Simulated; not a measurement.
# CaCu4Bi: further runs on a relaxed guess

The task, for CaCu4Bi: see whether it has a gap, which orbitals make up the states near it and how charge is shared.

Program: an electronic-structure code. Level of theory: DFT PBE, scalar-relativistic, plane waves, PAW. These are calculated values, not measurements.

3 further runs of the same task are left out: 1 that didn't finish, 2 set aside as unsound or not needed. Runs told in other sessions of the task aren't counted.

## Step 1: Starting point

The structure is cubic, space group F-43m (No. 216). The conventional cell has a = 7.448 Å, b = 7.448 Å, c = 7.448 Å, α = 90.00°, β = 90.00°, γ = 90.00°. Around Ca (site symmetry -43m) lie 12 Cu at 3.09 Å and 4 Bi at 3.22 Å. Cu (site symmetry 3m) is surrounded by 6 Cu at 2.61 to 2.65 Å and 3 Ca at 3.09 Å and 3 Bi at 3.09 Å. Around Bi (site symmetry -43m) lie 12 Cu at 3.09 Å and 4 Ca at 3.22 Å.

Structure file:

```
Ca Cu Bi
1.0
     0.00000    3.72387    3.72387
     3.72387    0.00000    3.72387
     3.72387    3.72387    0.00000
Ca Cu Bi
1 4 1
Direct
  0.75000 0.75000 0.75000
  0.62763 0.12412 0.12412
  0.12412 0.62763 0.12412
  0.12412 0.12412 0.62763
  0.12412 0.12412 0.12412
  0.50000 0.50000 0.50000
```

It is the end of an earlier relaxation with the same method, from a database cell with other species swapped in; it needn't be the stable form of this composition. At a tolerance of 0.05 Å it has space group F-43m (No. 216); it has 17.21 Å³/atom, an uncorrected energy of -0.12 eV/atom over the elements.

## Step 2: Electronic structure at the relaxed geometry

input.yaml reads:

```yaml
crystal:
  lattice:
    - [0.0, 3.7238674137, 3.7238674137]
    - [3.7238674137, 0.0, 3.7238674137]
    - [3.7238674137, 3.7238674137, 0.0]
  atoms:
    - { symbol: Ca, position: [0.75, 0.75, 0.75] }
    - { symbol: Cu, position: [0.6276287612, 0.1241237463, 0.1241237463] }
    - { symbol: Cu, position: [0.1241237463, 0.6276287612, 0.1241237463] }
    - { symbol: Cu, position: [0.1241237463, 0.1241237463, 0.6276287612] }
    - { symbol: Cu, position: [0.1241237463, 0.1241237463, 0.1241237463] }
    - { symbol: Bi, position: [0.5, 0.5, 0.5] }
basis:
  ecutwfc: 420
kpoints:
  mp_grid: { grid: [10, 10, 10] }
  band_path:
    path:
      - [[0.0, 0.0, 0.0], [-0.5, -0.5, 0.0], [-0.375, -0.375, 0.25]]
      - [[-0.375, 0.0, 0.375], [0.0, 0.0, 0.0], [0.0, 0.0, 0.5], [-0.5, -0.25, 0.25], [-0.5, -0.5, 0.0]]
    npoints: 14
hamiltonian:
  xc: pbe
scf:
  occupations: { method: gaussian, width: 0.1 }
  n_extra_bands: 15
output:
  forces: true
  stress: true
  eigenvalues: true
  populations: true
  dos: { projected: true, de: 0.02, nscf_kmesh: { grid: [12, 12, 12] } }
  bader: true
```

Launch:

```console
> dft run input.yaml --threads 1 --pin off --max-ram 2560MiB --backend cpu --events-out ev --progress --plain --runs-dir out
```

What it wrote:

```text
Warning: RAYON_NUM_THREADS=1 ignored (pool sized by the plan → 1); use --threads N
scf.n_extra_bands = 15 over 51 filled bands (N_el = 101.0): the run solves 66 bands
Engine: dft, x86_64-unknown-linux-gnu
Pseudopotentials: kind: paw
Pseudopotential: Ca, paw, valence charge 10, recommended cutoff 420 eV (normal), Ca.paw
Pseudopotential: Cu, paw, valence charge 19, recommended cutoff 420 eV (normal), Cu.paw
Pseudopotential: Bi, paw, valence charge 15, recommended cutoff 420 eV (normal), Bi.paw
Functional definition: PBE
  parameter kappa = 0.804
  parameter beta = 0.06672455060314922
  exchange = pbe_x(kappa = kappa, mu = beta*pi^2/3)
  correlation = pbe_c(beta = beta)
Crystal: 6 atoms, lattice volume = 103.279 Å³
Basis set: ecut = 420 eV, 1989 PW (Γ), exchange–correlation on 72×72×72 points (8 copies of the dense FFT grid, shifted against one another)
Bands: 66, of which v1, the nominal top of the filled ones, is band 51 counted from 1 (50 counted from 0)
Symmetry: 24 space group operations
Space group: F-43m (ITA 216), of the structure as read, at distance tolerance 4.7e-5 Å
k-points: 47 of 1000 (time reversal used)
Non-local potential: Ca, projectors of the file, l = 0: 3, l = 1: 2, l = 2: 2
Non-local potential: Cu, projectors of the file, l = 0: 3, l = 1: 2, l = 2: 3, l = 3: 1
Non-local potential: Bi, projectors of the file, l = 0: 2, l = 1: 2, l = 2: 2, l = 3: 2
PAW form: soft (Blöchl's): semilocal exchange-correlation on the pseudo side does not see the compensation charge
PAW one-centre angular grid: Ca, 110 points (default); XC on 64 Gauss nodes
PAW one-centre angular grid: Cu, 590 points (default); XC on 64 Gauss nodes
PAW one-centre angular grid: Bi, 590 points (default); XC on 64 Gauss nodes
Initial density: superposition of atomic densities (neutral atoms: chi_scale 0, normalization atom), corrected by the library's trained network
Initial wavefunctions: pseudopotential atomic-orbital guess
Functional: x = pbe(κ = 0.804, μ = 0.2195149727645171), c = pbe(β = 0.06672455060314922)
SCF iter   1: F=—  HF=-40714.858061 eV  |F-HF|=—  |Δ(HF+E_count)|=         —  Δρ=1.64e-3  dr2=3.23e-3  ethr=1.77e-3  ⟨swp⟩=7.1  Hψ=13135  notcnv=0  defer=87
preconditioner: auto → Kerker (q_TF=auto, 2.718 Å⁻¹)  [metal: Δε(μ)=0.019 eV  Ē_g=13.070 eV  σ=0.100 eV  W_gap=0.11  n_scr=26 (ndim 8)  ℏωp=29.9 eV  f_vac=0.000  D(μ)=1.83/eV (n_scr^D=14)]
SCF iter   2: F=—  HF=-40714.860034 eV  |F-HF|=—  |Δ(HF+E_count)|=   1.97e-3  Δρ=1.52e-3  dr2=1.70e-3  ethr=3.20e-6  ⟨swp⟩=2.0  Hψ=5179  notcnv=0  defer=107
SCF iter   3: F=—  HF=-40714.859820 eV  |F-HF|=—  |Δ(HF+E_count)|=   2.14e-4  Δρ=5.92e-4  dr2=3.30e-4  ethr=1.68e-6  ⟨swp⟩=2.1  Hψ=3507  notcnv=0  defer=107
SCF iter   4: F=—  HF=-40714.859791 eV  |F-HF|=—  |Δ(HF+E_count)|=   2.91e-5  Δρ=2.43e-4  dr2=6.99e-5  ethr=3.27e-7  ⟨swp⟩=2.4  Hψ=3780  notcnv=0  defer=107
SCF iter   5: F=—  HF=-40714.859826 eV  |F-HF|=—  |Δ(HF+E_count)|=   3.48e-5  Δρ=7.65e-5  dr2=6.05e-6  ethr=6.92e-8  ⟨swp⟩=2.0  Hψ=3651  notcnv=0  defer=107
SCF iter   6: F=—  HF=-40714.859826 eV  |F-HF|=—  |Δ(HF+E_count)|=  1.24e-10  Δρ=2.10e-5  dr2=3.98e-7  ethr=5.99e-9  ⟨swp⟩=2.1  Hψ=3865  notcnv=0  defer=107
SCF iter   7: F=-40714.859826 eV  HF=-40714.859826 eV  |F-HF|=2.40e-8  |Δ(HF+E_count)|=   4.88e-8  Δρ=6.40e-6  dr2=5.65e-8  ethr=9.90e-11  ⟨swp⟩=10.5  Hψ=14925  notcnv=0
SCF 1 converged in 7 iterations: F = -40714.859826 eV  dr2 = 5.65e-8
NSCF: frozen V_eff on 86 k-points
NSCF: frozen V_eff on 72 k-points
SCF converged after 7 iterations
Free energy (F): -40714.859826 eV
Harris-Foulkes:  -40714.859826 eV  (|F-HF|=2.40e-8)
Internal energy: -40714.850700 eV  (E = F + TS)
E sigma→0 (E₀):  -40714.855263 eV
Entropy (-TS):   -0.009126 eV (-1.521 meV/atom)
Fermi energy:    13.636756 eV
--- Per-component energies (eV) ---
  E_band       = -1817.518046
  E_kinetic    = 1782.418764
  E_local      = -21727.923937  (includes V_loc(G=0)·N_el)
  E_nonlocal   = 2190.104108
  E_hartree    = 9443.876764
  E_xc         = -645.534943
  E_vxc        = -776.100262  (∫ρ·V_xc dr)
  E_paw        = -18181.548951  (= ΣΔE_a)
  E_vpaw       = -2173.795172  (= ΣTr[D̂ρ^β])
  E_aug_tail   = 0.000697  (compensation charges beyond the density's cutoff)
  E_ewald      = -13576.243202
  E_smearing   = -0.009126  (= −TS)
  E_closure    = -0.000000  (closes the sum)
  Σ components = -40714.859826   (vs F -40714.859826, Δ=0.00e0)
--- Forces (eV/Å), atoms counted from 1 ---
  atom   1  Ca     0.00000000    -0.00000000     0.00000000
  atom   2  Cu    -0.00028312     0.00028312     0.00028312
  atom   3  Cu     0.00028312    -0.00028312     0.00028312
  atom   4  Cu     0.00028312     0.00028312    -0.00028312
  atom   5  Cu    -0.00028312    -0.00028312    -0.00028312
  atom   6  Bi     0.00000000    -0.00000000     0.00000000
  max |Σ_I F_I| component: 2.00e-16 eV/Å
--- Stress (GPa, compression-positive) ---
        0.025467       0.000000      -0.000000
       -0.000000       0.025467       0.000000
       -0.000000       0.000000       0.025467
  P = ⅓ Tr σ = 0.0255 GPa (0.255 kbar)
--- Band table (eV; the first three rows and the last of 47) ---
  k-point 0: bands = ["-99.0281", "-99.0222", "-99.0222", "-99.0222", "-56.4235", "-56.4235", "-56.4235", "-56.4219", "-56.4219", "-56.4119", "-56.4006", "-56.4006", "-56.4006", "-56.3529", "-56.3529", "-56.3529", "-27.3383", "-9.2652", "-9.2652", "-9.2652", "-9.2223", "-9.2223", "-8.3843", "-8.3843", "-8.3843", "1.7902", "8.1399", "9.4525", "9.4525", "9.4525", "9.6746", "9.6746", "9.6746", "10.1847", "10.1847", "10.6260", "11.1568", "11.1568", "11.1568", "11.2359", "11.2359", "11.2462", "11.2462", "11.2462", "11.8484", "11.8484", "11.8484", "11.9155", "11.9155", "11.9155", "13.6263", "14.4757", "14.4757", "15.6031", "15.6031", "15.6031", "17.4639", "17.4639", "17.4639", "19.6687", "19.6687", "19.6687", "20.6883", "20.9225", "20.9225", "25.4546"]
  k-point 1: bands = ["-99.0280", "-99.0223", "-99.0222", "-99.0222", "-56.4233", "-56.4232", "-56.4232", "-56.4216", "-56.4216", "-56.4109", "-56.4010", "-56.4010", "-56.4006", "-56.3541", "-56.3530", "-56.3530", "-27.3383", "-9.2645", "-9.2645", "-9.2628", "-9.2224", "-9.2224", "-8.3885", "-8.3851", "-8.3851", "1.8332", "8.0238", "9.3678", "9.4615", "9.4615", "9.7085", "9.7085", "9.7154", "10.1958", "10.1958", "10.6629", "11.1249", "11.1249", "11.1549", "11.1810", "11.1899", "11.1899", "11.2520", "11.2520", "11.6768", "11.6768", "11.8484", "12.0525", "12.0525", "12.0653", "13.3729", "14.4580", "14.4580", "15.6738", "15.6738", "15.8235", "17.4552", "17.5337", "17.5337", "19.6905", "19.6905", "19.8416", "21.0096", "21.0096", "21.0936", "25.1470"]
  k-point 2: bands = ["-99.0277", "-99.0226", "-99.0222", "-99.0222", "-56.4229", "-56.4228", "-56.4228", "-56.4204", "-56.4204", "-56.4079", "-56.4023", "-56.4023", "-56.4006", "-56.3576", "-56.3533", "-56.3533", "-27.3382", "-9.2626", "-9.2626", "-9.2564", "-9.2226", "-9.2226", "-8.3996", "-8.3872", "-8.3872", "1.9500", "7.7153", "9.3272", "9.4876", "9.4876", "9.7512", "9.7996", "9.7996", "10.2320", "10.2320", "10.6632", "10.9850", "10.9850", "11.0648", "11.1255", "11.1255", "11.1497", "11.2381", "11.2381", "11.5133", "11.5133", "11.8484", "12.0477", "12.1496", "12.1496", "13.3490", "14.4237", "14.4237", "15.7829", "15.8146", "15.8146", "17.7550", "17.7550", "18.1260", "19.7505", "19.7505", "20.0202", "21.3117", "21.3117", "22.2031", "24.1563"]
  k-point 46: bands = ["-99.0254", "-99.0248", "-99.0222", "-99.0222", "-56.4210", "-56.4208", "-56.4171", "-56.4168", "-56.4120", "-56.4102", "-56.4064", "-56.4062", "-56.3846", "-56.3798", "-56.3559", "-56.3559", "-27.3379", "-9.2510", "-9.2508", "-9.2362", "-9.2251", "-9.2225", "-8.4269", "-8.4046", "-8.4042", "2.4383", "7.7659", "8.3151", "8.8771", "9.9137", "10.0727", "10.1576", "10.1967", "10.2324", "10.2799", "10.4440", "10.4929", "10.5920", "10.6535", "10.7684", "10.7971", "10.9667", "10.9689", "11.0995", "11.1315", "11.3163", "11.4126", "11.4166", "11.7321", "12.7825", "14.3327", "14.3657", "15.6599", "16.3042", "17.0363", "17.4720", "18.3002", "18.3256", "19.6330", "19.7129", "20.3161", "20.4027", "21.8443", "22.3408", "22.6692", "22.7157"]
--- Löwdin populations: 6 sites ---
  site symbol       q [e]
     0     Ca      8.6225
     1     Cu     18.8633
     2     Cu     18.8633
     3     Cu     18.8633
     4     Cu     18.8633
     5     Bi     15.9199
  spilling = 0.009946 (of n_electrons = 101.000000)
--- Bader charges: 6 sites ---
  site symbol  charge [e]  shift [e]
     0     Ca      1.2923     0.0000
     1     Cu     -0.2702     0.0000
     2     Cu     -0.2702     0.0000
     3     Cu     -0.2702     0.0000
     4     Cu     -0.2702     0.0000
     5     Bi     -0.2113     0.0000
  estimated error of the sums over rays = 4.5e-4 e
```

Wall time 68 s (1 thread of Intel Xeon 6975P-C (Granite Rapids), shared host); peak memory 0.72 GiB.

Site by site:

```csv
atom,Löwdin electrons,Bader charge (e),Bader volume (Å³)
Ca1,8.62,+1.29,13.1
Cu2,18.86,-0.27,15.9
Cu3,18.86,-0.27,15.9
Cu4,18.86,-0.27,15.9
Cu5,18.86,-0.27,15.9
Bi6,15.92,-0.21,26.8
```

The Löwdin counts miss 1.00 of the 101 electrons, which the atomic orbitals do not span, so they are no charges.

From bands.tsv, the levels nearest the Fermi level at the path's corners, in eV from the Fermi level:

| point | band 48 | band 49 | band 50 | band 51 | band 52 | band 53 | band 54 | band 55 |
| --- | --- | --- | --- | --- | --- | --- | --- | --- |
| Γ | -1.72 | -1.72 | -1.72 | -0.01 | 0.84 | 0.84 | 1.97 | 1.97 |
| X | -2.37 | -1.34 | -1.34 | -0.60 | 2.47 | 2.47 | 2.56 | 3.19 |
| U | -2.21 | -1.69 | -1.32 | 0.59 | 1.52 | 1.72 | 2.46 | 3.24 |
| K | -2.21 | -1.69 | -1.32 | 0.59 | 1.52 | 1.72 | 2.46 | 3.24 |
| Γ | -1.72 | -1.72 | -1.72 | -0.01 | 0.84 | 0.84 | 1.97 | 1.97 |
| L | -1.79 | -1.40 | -1.40 | -0.03 | 0.76 | 0.76 | 2.23 | 2.23 |
| W | -2.20 | -1.95 | -0.71 | 0.46 | 0.92 | 1.90 | 2.67 | 3.41 |
| X | -2.37 | -1.34 | -1.34 | -0.60 | 2.47 | 2.47 | 2.56 | 3.19 |

Counts of states by energy window (eV from the Fermi level), total and by projection:

| from | to | total | Cu 4s | Cu 3d | Bi 6p |
| --- | --- | --- | --- | --- | --- |
| -6 | -5 | 0.81 | 0.42 | 0.11 | 0.21 |
| -5 | -4 | 4.55 | 0.78 | 2.31 | 1.26 |
| -4 | -3 | 15.41 | 0.47 | 14.25 | 0.40 |
| -3 | -2 | 20.23 | 0.51 | 19.15 | 0.21 |
| -2 | -1 | 4.91 | 0.42 | 2.99 | 1.09 |
| -1 | 0 | 1.39 | 0.35 | 0.25 | 0.38 |
| 0 | 1 | 1.97 | 0.60 | 0.20 | 0.32 |
| 1 | 2 | 3.02 | 0.71 | 0.18 | 0.32 |
| 2 | 3 | 4.29 | 0.35 | 0.14 | 0.21 |
| 3 | 4 | 1.91 | 0.21 | 0.04 | 0.19 |
| 4 | 5 | 2.48 | 0.44 | 0.05 | 0.28 |
| 5 | 6 | 3.79 | 0.45 | 0.03 | 0.30 |

A further 54 or so states lie below the table's range.

## Step 3: Variant: xc revpbe, scf.algorithm direct_min, spin_polarized true, ecutwfc left out

input.yaml reads:

```yaml
crystal:
  lattice:
    - [0.0, 3.7238674137, 3.7238674137]
    - [3.7238674137, 0.0, 3.7238674137]
    - [3.7238674137, 3.7238674137, 0.0]
  atoms:
    - { symbol: Ca, position: [0.75, 0.75, 0.75] }
    - { symbol: Cu, position: [0.6276287612, 0.1241237463, 0.1241237463] }
    - { symbol: Cu, position: [0.1241237463, 0.6276287612, 0.1241237463] }
    - { symbol: Cu, position: [0.1241237463, 0.1241237463, 0.6276287612] }
    - { symbol: Cu, position: [0.1241237463, 0.1241237463, 0.1241237463] }
    - { symbol: Bi, position: [0.5, 0.5, 0.5] }
kpoints:
  mp_grid: { grid: [10, 10, 10] }
hamiltonian:
  xc: revpbe
scf:
  occupations: { method: gaussian, width: 0.1 }
  algorithm: direct_min
output:
  forces: true
  eigenvalues: true
  stress: true
magnetization:
  spin_polarized: true
```

Launch:

```console
> dft run input.yaml --threads 1 --pin off --max-ram 2560MiB --backend cpu --events-out ev --progress --plain --runs-dir out
```

What it wrote, shortened:

```text
Warning: RAYON_NUM_THREADS=1 ignored (pool sized by the plan → 1); use --threads N
[...]
[... 4 set-up lines as earlier in the session ...]
Functional definition: revPBE
[...]
Crystal: 6 atoms, lattice volume = 103.279 Å³
Basis set: ecut = 420 eV, 1989 PW (Γ), exchange–correlation on 72×72×72 points (8 copies of the dense FFT grid, shifted against one another)
Bands: 61, of which v1, the nominal top of the filled ones, is band 51 counted from 1 (50 counted from 0)
[... 2 set-up lines as earlier in the session ...]
k-points: 47 of 1000 (time reversal used)
[...]
Spin contamination: 0.0000 ħ² per cell (⟨S²⟩ above its minimum at these occupations)
Per-site moments (μB) at R_I (Å): [(0.0, 1.2728595521419772), (0.0, 1.078569230877635), (0.0, 1.078569230877635), (0.0, 1.078569230877635), (0.0, 1.078569230877635), (0.0, 1.2744828898115967)]
Free energy (F): -40743.817866 eV
[...]
E sigma→0 (E₀):  -40743.813324 eV
Entropy (-TS):   -0.009085 eV (-1.514 meV/atom)
Fermi energy:    13.744304 eV
[...]
--- Forces (eV/Å), atoms counted from 1 ---
  atom   1  Ca     0.00000000    -0.00000000    -0.00000000
  atom   2  Cu     0.00387551    -0.00387551    -0.00387551
  atom   3  Cu    -0.00387551     0.00387551    -0.00387551
  atom   4  Cu    -0.00387551    -0.00387551     0.00387551
  atom   5  Cu     0.00387551     0.00387551     0.00387551
  atom   6  Bi     0.00000000    -0.00000000     0.00000000
[...]
--- Stress (GPa, compression-positive) ---
        2.281540       0.000000      -0.000000
       -0.000000       2.281540       0.000000
       -0.000000       0.000000       2.281540
  P = ⅓ Tr σ = 2.2815 GPa (22.815 kbar)
--- Band table (eV; the first three rows and the last of 94) ---
[...]
```

It took 4.1 min on 1 thread of Intel Xeon 6975P-C (Granite Rapids), shared host; peak memory 1.6 GiB.

```csv
run,ending,energy change,pressure (GPa),gap (eV),force (eV/Å),cycles,time
step 2,converged,-,0.0,0.00,0.00,7,68 s
variant,converged,not comparable,2.3,0.00,0.01,10,4.1 min
```

Total energies don't compare across a change of functional; the pressure goes from 0.0 to 2.3 GPa. 

## Step 4: What came out

| quantity | value |
| --- | --- |
| gap | none (metal) |
| states at the Fermi level | 1.79 per eV per cell |
| Bader charges | Ca +1.29, Cu -0.27, Bi -0.21 e |

What this shows: Bands cross the Fermi level: a metal at this level of theory. Of the projected weight within 0.25 eV of the Fermi level, the largest part is Cu 4s (37 %) and Bi 6p (30 %). The projections leave out shells that the potentials don't hold, such as empty d states. Bader charges reach 1.3 e, so charge transfer in this metal is strong. Spin-orbit coupling is left out, which matters for the bands of Bi.
